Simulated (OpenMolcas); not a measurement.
# Zr²⁺ among point charges: CASSCF and CASPT2 levels and susceptibility, part 2 of 2

How does a field of 6 point charges split the states of Zr²⁺, and what χT follows?

OpenMolcas 26.06; ANO-RCC-VDZP, DKH2, active space 2 electrons in 5 orbitals (4d), orbitals: per spin and parity. Surroundings: 6 point charges of -0.75 e arranged as an octahedron (Oh), 2.01 Å from the ion.

**6. CASPT2: IPEA 0.25, imaginary shift 0.1 (closed shells correlated: 4s 4p)**

The input, a.inp:

```
>>> COPY JOB001 $Project.JobIph
&CASPT2
Multistate=10 1 2 3 4 5 6 7 8 9 10
NoMult
Frozen=8 6
IPEA=0.25
Imaginary=0.1
MaxIter=60
WThr=0.0 0.3 0.05
PrWF=0.5
NoMix
>>> COPY JOB002 $Project.JobIph
&CASPT2
Multistate=15 1 2 3 4 5 6 7 8 9 10 11 12 13 14 15
NoMult
Frozen=8 6
IPEA=0.25
Imaginary=0.1
MaxIter=60
WThr=0.0 0.3 0.05
PrWF=0.5
NoMix
```

Standard output:

```text
Orbital specifications:
      -----------------------

      Symmetry species                           1   2
                                                ag  au
      Frozen orbitals                            8   6
      Inactive orbitals                          1   3
      Active orbitals                            5   0
      Secondary orbitals                         7  13
      Deleted orbitals                           0   0
      Number of basis functions                 21  22
Type of calculation                        SS-CASPT2
      Fock operator                              state-specific
      IPEA shift                                 0.25
      Real shift                                 0.00
      Imaginary shift                            0.10
      The input orbitals will be transformed to quasi-canonical
Reference energy:       -3597.5917161402
      E2 (Non-variational):      -0.1879933705
      Shift correction:          -0.0001628234
      E2 (Variational):          -0.1881561939
      Total energy:           -3597.7798723341
      Residual norm:              0.0000000719
      Reference weight:           0.95131
      Contributions to the CASPT2 correlation energy
      Active & Virtual Only:         -0.0050534775
      One Inactive Excited:          -0.0611187022
      Two Inactive Excited:          -0.1218211908
Reference energy:       -3597.5917161402
      E2 (Non-variational):      -0.1879809336
      Shift correction:          -0.0001627796
      E2 (Variational):          -0.1881437132
      Total energy:           -3597.7798598534
      Residual norm:              0.0000000719
      Reference weight:           0.95132
      Contributions to the CASPT2 correlation energy
      Active & Virtual Only:         -0.0050534652
      One Inactive Excited:          -0.0611062253
      Two Inactive Excited:          -0.1218212432
::    CASPT2 Root  1     Total energy:  -3597.77987233
::    CASPT2 Root  2     Total energy:  -3597.77985985
::    CASPT2 Root  3     Total energy:  -3597.77992969
::    CASPT2 Root  4     Total energy:  -3597.73023556
::    CASPT2 Root  5     Total energy:  -3597.73119556
::    CASPT2 Root  6     Total energy:  -3597.73119318
::    CASPT2 Root  7     Total energy:  -3597.70154516
::    CASPT2 Root  8     Total energy:  -3597.70190788
::    CASPT2 Root  9     Total energy:  -3597.70190359
::    CASPT2 Root 10     Total energy:  -3597.67460124
Orbital specifications:
      -----------------------

      Symmetry species                           1   2
                                                ag  au
      Frozen orbitals                            8   6
      Inactive orbitals                          1   3
      Active orbitals                            5   0
      Secondary orbitals                         7  13
      Deleted orbitals                           0   0
      Number of basis functions                 21  22
Type of calculation                        SS-CASPT2
      Fock operator                              state-specific
      IPEA shift                                 0.25
      Real shift                                 0.00
      Imaginary shift                            0.10
      The input orbitals will be transformed to quasi-canonical
Reference energy:       -3597.5538554894
      E2 (Non-variational):      -0.1958992589
      Shift correction:          -0.0004148671
      E2 (Variational):          -0.1963141260
      Total energy:           -3597.7501696154
      Residual norm:              0.0000000863
      Reference weight:           0.94260
      Contributions to the CASPT2 correlation energy
      Active & Virtual Only:         -0.0117657972
      One Inactive Excited:          -0.0605169177
      Two Inactive Excited:          -0.1236165440
Reference energy:       -3597.5538554894
      E2 (Non-variational):      -0.1958953067
      Shift correction:          -0.0004271927
      E2 (Variational):          -0.1963224994
      Total energy:           -3597.7501779888
      Residual norm:              0.0000000858
      Reference weight:           0.94259
      Contributions to the CASPT2 correlation energy
      Active & Virtual Only:         -0.0117727053
      One Inactive Excited:          -0.0605057256
      Two Inactive Excited:          -0.1236168758
::    CASPT2 Root  1     Total energy:  -3597.75016962
::    CASPT2 Root  2     Total energy:  -3597.75017799
::    CASPT2 Root  3     Total energy:  -3597.75017727
::    CASPT2 Root  4     Total energy:  -3597.74761799
::    CASPT2 Root  5     Total energy:  -3597.74760458
::    CASPT2 Root  6     Total energy:  -3597.71459079
::    CASPT2 Root  7     Total energy:  -3597.69325635
::    CASPT2 Root  8     Total energy:  -3597.69546056
::    CASPT2 Root  9     Total energy:  -3597.69545537
::    CASPT2 Root 10     Total energy:  -3597.68329289
::    CASPT2 Root 11     Total energy:  -3597.68334229
::    CASPT2 Root 12     Total energy:  -3597.68326079
::    CASPT2 Root 13     Total energy:  -3597.63686665
::    CASPT2 Root 14     Total energy:  -3597.63687282
::    CASPT2 Root 15     Total energy:  -3597.59516657
```

This run: 1.8 s of run time, 1 thread, shared host.

SS-CASPT2: lowest energy less the reference's lowest, -0.1882 hartree; reference weights 0.926 to 0.953.

Spin-free states, with their symmetry labels:

```tsv
state	degeneracy	E (cm-1)	free-ion L (%)
3T1	3	0	F (93)
1T2	3	6521	D (60)
1E	2	7084	D (51)
3T2	3	10757	F (100)
1A1	1	14331	G (72)
3T1	3	17141	P (93)
1T2	3	18691	G (60)
1T1	3	21199	G (100)
3A2	1	23108	F (100)
1E	2	31389	G (51)
1A1	1	40542	S (72)
```

With spin-orbit coupling:

| E (cm-1) | Degeneracy | Label | 2S+1 |
| --- | --- | --- | --- |
| 0 | 2 | E | 3 |
| 23 | 3 | T2 | 3 |
| 520 | 3 | T1 | 3 |
| 760 | 1 | A1 | 3 |
| 6760 | 3 | T2 | 1 |
| 7370 | 2 | E | 1 |
| 10880 | 1 | A2 | 3 |
| 11000 | 3 | T2 | 3 |
| 11140 | 3 | T1 | 3 |
| 11160 | 2 | E | 3 |
| 14580 | 1 | A1 | 1 |
| 17160 | 1 | A1 | 3 |
| 17280 | 3 | T1 | 3 |
| 17560 | 3 | T2 | 3 |
| 17610 | 2 | E | 3 |
| 19000 | 3 | T2 | 1 |
| 21500 | 3 | T1 | 1 |
| 23460 | 3 | T2 | 3 |
| 31710 | 2 | E | 1 |
| 40860 | 1 | A1 | 1 |

Powder χT (cm³ K/mol): 0.01 at 2 K, 0.03 at 5 K, 0.05 at 10 K, 0.09 at 20 K, 0.16 at 50 K, 0.25 at 100 K, 0.35 at 150 K, 0.44 at 200 K, 0.53 at 250 K, 0.61 at 300 K.

A ligand-field fit to the states below 45000 cm-1 gives 10Dq = 12259 cm-1, B = 483 cm-1 and C = 1904 cm-1 (C/B = 3.94), with a deviation of 316 cm-1.

**7. The methods side by side**

A. CASSCF
B. SS-CASPT2, IPEA 0.25, imaginary shift 0.1 (closed shells correlated: 4s 4p)

```tsv
method	ground state	first state of that spin (cm-1)	first gap with spin-orbit (cm-1)	χT at 300 K
A	3T1	3T2 10590	23.2	0.61
B	3T1	3T2 10760	22.8	0.61
```

**8. What came out**

This closing draws on all 2 parts.

| quantity | value |
| --- | --- |
| method | SS-CASPT2, IPEA 0.25, imaginary shift 0.1 (closed shells correlated: 4s 4p) |
| spin-free ground state | 3T1, 3-fold in its orbital part |
| first state of the same spin within the active space | 3T2 at 10800 cm⁻¹ |
| lowest level | 2-fold E, g = 0.00, 0.00, 0.00 |
| next level | 22.8 cm⁻¹ |
| χT at 300 K | 0.61 cm³ K/mol |
| effective moment at 300 K | 2.21 μB |

Cost by method:

```tsv
method	time of its own steps	time with the reference
A. CASSCF	4.9 s	4.9 s
B. SS-CASPT2, IPEA 0.25, imaginary shift 0.1, +4s 4p	1.8 s	6.7 s
```

Times are of one thread on a shared host.

What this shows: The spin-free ground state (3T1) comes to 93 % from free-ion F terms and keeps the highest spin of the shell. χT at 300 K is 0.61, against 1.00 cm³ K/mol for the spin alone, so spin-orbit coupling lowers it. A ligand-field fit to the states below 45000 cm-1 gives 10Dq = 12259 cm-1, B = 483 cm-1 and C = 1904 cm-1 (C/B = 3.94), with a deviation of 316 cm-1. CASPT2 does not keep the components of a term degenerate, and the means are used. The field of point charges can differ much from that of real complexes. This is an electrostatic model: the charges have no orbitals.

Run times: of two timed runs behind this, the shorter took 1.8 s of wall time and the longer 4.9 s, on one thread (processor not recorded). Launch command: `OMP_NUM_THREADS=1 MOLCAS_MEM=1689 MOLCAS_PROJECT=a pymolcas a.inp > a.log`.
